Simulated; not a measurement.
**CH₂FGaO: reading failed and doubtful runs**

3 inputs were typed for CH₂FGaO. Each is run as it stands; the log then has to tell whether the result can be used.

Method: the settings change from run to run; program: unnamed code, Gaussian basis.

## Step 1: The molecule

An earlier PBE0-D4 in a triple-zeta def2 set relaxation fixed the geometry.

6 atoms, charge 0, spin multiplicity 1.

Atoms are counted from 1 here; the program's logs count them from 0.

Bond lengths: F1–C2 1.406 Å, C2–O3 1.348 Å, C2–H5 1.097 Å, C2–H6 1.097 Å, O3–Ga4 1.846 Å. Angles: F1–C2–O3 110.2°, F1–C2–H5 105.7°, F1–C2–H6 105.7°, O3–C2–H5 112.1°, O3–C2–H6 112.1°, H5–C2–H6 110.7°, C2–O3–Ga4 128.2°.

## Step 2: Try 1

in.yaml reads:

```yaml
crystal:
  periodic: [true, true, true]
  atoms:
    - {symbol: F, position_ang: [-0.487532, -0.732285, -1.049036]}
    - {symbol: C, position_ang: [-0.372521, 0.324032, -0.128247]}
    - {symbol: O, position_ang: [0.653479, 0.096618, 0.715257]}
    - {symbol: Ga, position_ang: [1.802993, -1.347935, 0.751010]}
    - {symbol: H, position_ang: [-0.218631, 1.228108, -0.730913]}
    - {symbol: H, position_ang: [-1.335687, 0.367562, 0.395829]}
basis:
  gaussian: {orbitals: x2c-TZVPPall}
hamiltonian: {xc: {name: BLYP}}
output: {forces: true}
```

Run with:

```bash
dft run in.yaml --threads 2 --pin off --events-out ev --progress --plain --max-ram 4352MiB
```

Standard output:

```text
Error: YAML parse error: error: line 2 column 3: crystal: missing field `lattice` (a structure is typed as `lattice` and `atoms`, a molecule's as `atoms` in Å alone, or read from a run's directory, `checkpoint`)
 --> <input>:2:3
  |
1 | crystal:
2 |   periodic: [true, true, true]
  |   ^ crystal: missing field `lattice` (a structure is typed as `lattice` and `atoms`, a molecule's as `atoms` in Å alone, or read from a run's directory, `checkpoint`)
3 |   atoms:
4 |     - {symbol: F, position_ang: [-0.487532, -0.732285, -1.049036]}
  |
```

Wall time 0.05 s (2 threads of Arm Neoverse V1, shared host).

Diagnosis: Refused before any calculation. The molecule is marked periodic without a cell. Cure: set periodic to false, or give a lattice.

## Step 3: Try 2

in.yaml reads:

```yaml
crystal:
  periodic: [false, false, false]
  atoms:
    - {symbol: F, position_ang: [-0.487532, -0.732285, -1.049036]}
    - {symbol: C, position_ang: [-0.372521, 0.324032, -0.128247]}
    - {symbol: O, position_ang: [0.653479, 0.096618, 0.715257]}
    - {symbol: Ga, position_ang: [1.802993, -1.347935, 0.751010]}
    - {symbol: H, position_ang: [-0.218631, 1.228108, -0.730913]}
    - {symbol: H, position_ang: [-1.335687, 0.367562, 0.395829]}
basis:
  gaussian: {orbitals: def2-SVP}
total_charge: -2
magnetization: {spin_polarized: true, initial_magnetization: 0}
hamiltonian: {xc: {name: SVWN5}}
```

Launched as before.

Standard output:

```text
Functional definition: SVWN5
  name "SVWN5"
  cite "Dirac, Proc. Camb. Phil. Soc. 26, 376 (1930) doi:10.1017/S0305004100016108"
  cite "Slater, Phys. Rev. 81, 385 (1951) doi:10.1103/PhysRev.81.385"
  cite "Vosko, Wilk & Nusair, Can. J. Phys. 58, 1200 (1980) doi:10.1139/p80-159"
  exchange = slater_x
  correlation = vwn5_c
920 factors; their error is unknown
mean field evaluation 1: about -57885.2895 eV, gradient 1.6e2 eV
mean field evaluation 2: about -55342.6881 eV, gradient 4.5e2 eV
mean field evaluation 4: about -58053.9542 eV, gradient 5.8e1 eV
mean field evaluation 8: about -58069.9570 eV, gradient 5.4e0 eV
mean field evaluation 16: about -58070.2914 eV, gradient 1.9e0 eV
mean field evaluation 32: about -58070.7260 eV, gradient 1.2e-5 eV
mean field evaluation 64: about -58070.7253 eV, gradient 1.0e-2 eV
mean field evaluation 96: about -58068.0115 eV, gradient 6.9e0 eV
mean field -58070.72599004 eV, -2134.0598183822 hartree, gradient 4.7e-6 eV, S^2 0.994590; 11 other end points of the search recorded, 0 dependent functions left out
reference -58070.72601906 eV, -2134.0598194485 hartree; 29, 29 occupied and 55, 55 virtual orbitals, 920 factors
Total energy: -58070.72601906 eV, -2134.0598194485 hartree
```

It took 7 s on 2 threads of Arm Neoverse V1, shared host.

Diagnosis: The run converged, but a converged run isn't a right one. The charge is far from anything that the molecule holds. It asks for charge -2; the species has 0. Its energy belongs to another ion. Cure: type the charge that the molecule really has.

## Step 4: Try 3

in.yaml reads:

```yaml
crystal:
  periodic: [false, false, false]
  atoms:
    - {symbol: F, position_ang: [-0.487532, -0.732285, -1.049036]}
    - {symbol: C, position_ang: [-0.372521, 0.324032, -0.128247]}
    - {symbol: O, position_ang: [0.653479, 0.096618, 0.715257]}
    - {symbol: Ga, position_ang: [1.802993, -1.347935, 0.751010]}
    - {symbol: H, position_ang: [-0.218631, 1.228108, -0.730913]}
    - {symbol: H, position_ang: [-1.335687, 0.367562, 0.395829]}
basis:
  gaussian: {orbitals: def2-SVPD}
total_charge: -2
hamiltonian: {xc: {name: LC-wPBE}}
output: {forces: true}
```

The command is unchanged.

Standard output:

```text
Functional definition: LC-wPBE
  name "LC-wPBE"
  cite "Vydrov & Scuseria, J. Chem. Phys. 125, 234109 (2006) doi:10.1063/1.2409292"
  cite "Heyd & Scuseria, J. Chem. Phys. 120, 7274 (2004) doi:10.1063/1.1668634"
  cite "Ernzerhof & Perdew, J. Chem. Phys. 109, 3313 (1998) doi:10.1063/1.476928"
  cite "Perdew, Burke & Ernzerhof, Phys. Rev. Lett. 77, 3865 (1996) doi:10.1103/PhysRevLett.77.3865"
  parent pbe
  parameter omega = 0.4/bohr
  exchange = pbe_x_sr(omega) + exact_x_lr(omega)
  correlation = pbe_c
1082 factors; their error is unknown
450 factors; integrals over basis functions are off by at most 3.8e-5 eV
mean field evaluation 1: about -58163.4841 eV, gradient 9.5e1 eV
mean field evaluation 2: about -58123.7704 eV, gradient 1.5e2 eV
mean field evaluation 4: about -58184.6279 eV, gradient 1.3e1 eV
mean field evaluation 8: about -58185.0209 eV, gradient 4.1e-1 eV
mean field evaluation 16: about -58185.1015 eV, gradient 7.1e-2 eV
mean field evaluation 32: about -58185.0413 eV, gradient 3.6e-4 eV
mean field evaluation 64: about -58184.6102 eV, gradient 6.8e0 eV
a density is far from that of the atoms, so the factors are made again for it
1182 factors; integrals over basis functions are off by at most 8.4e-4 eV
452 factors; integrals over basis functions are off by at most 3.1e-5 eV
mean field -58185.04133387 eV, -2138.2608297823 hartree, gradient 1.2e-5 eV, S^2 0.000000; 0 other end points of the search recorded, 0 dependent functions left out
the calculation of the forces begins
reference -58185.04133388 eV, -2138.2608297824 hartree; 29, 29 occupied and 91, 91 virtual orbitals, 1182 factors
Total energy: -58185.04133388 eV, -2138.2608297824 hartree
Atom 0 at    -0.487532    -0.732285    -1.049036 Å, force    -0.470004    -0.137240    -0.570709 eV/Å
Atom 1 at    -0.372521     0.324032    -0.128247 Å, force     1.590741    -0.461105     1.224855 eV/Å
Atom 2 at     0.653479     0.096618     0.715257 Å, force    -1.860089     1.527269    -0.677100 eV/Å
Atom 3 at     1.802993    -1.347935     0.751010 Å, force     1.134467    -1.210455     0.199663 eV/Å
Atom 4 at    -0.218631     1.228108    -0.730913 Å, force     0.030455     0.316421    -0.318357 eV/Å
Atom 5 at    -1.335687     0.367562     0.395829 Å, force    -0.425570    -0.034890     0.141647 eV/Å
Dipole moment:    -2.427332     0.989254    -1.649552 e Å
```

Run time: 15 s. Hardware: 2 threads of Arm Neoverse V1, shared host; peak memory 0.29 GiB.

Diagnosis: The run converged, but a converged run isn't a right one. The charge is far from anything that the molecule holds. It asks for charge -2; the species has 0. Its energy belongs to another ion. Fix: type the charge that the molecule really has.

## Step 5: How the tries ended

```
try              level      ended                                                    cause    time
  1  BLYP/x2c-TZVPPall    refused           the molecule is marked periodic without a cell  0.05 s
  2     SVWN5/def2-SVP  converged  the charge is far from anything that the molecule holds     7 s
  3  LC-wPBE/def2-SVPD  converged  the charge is far from anything that the molecule holds    15 s
```

1 refused, 2 converged. A refusal costs next to no computing time. The dangerous case is the input that converges on a wrong geometry, charge, spin, basis or grid: often only a look at the input shows it.
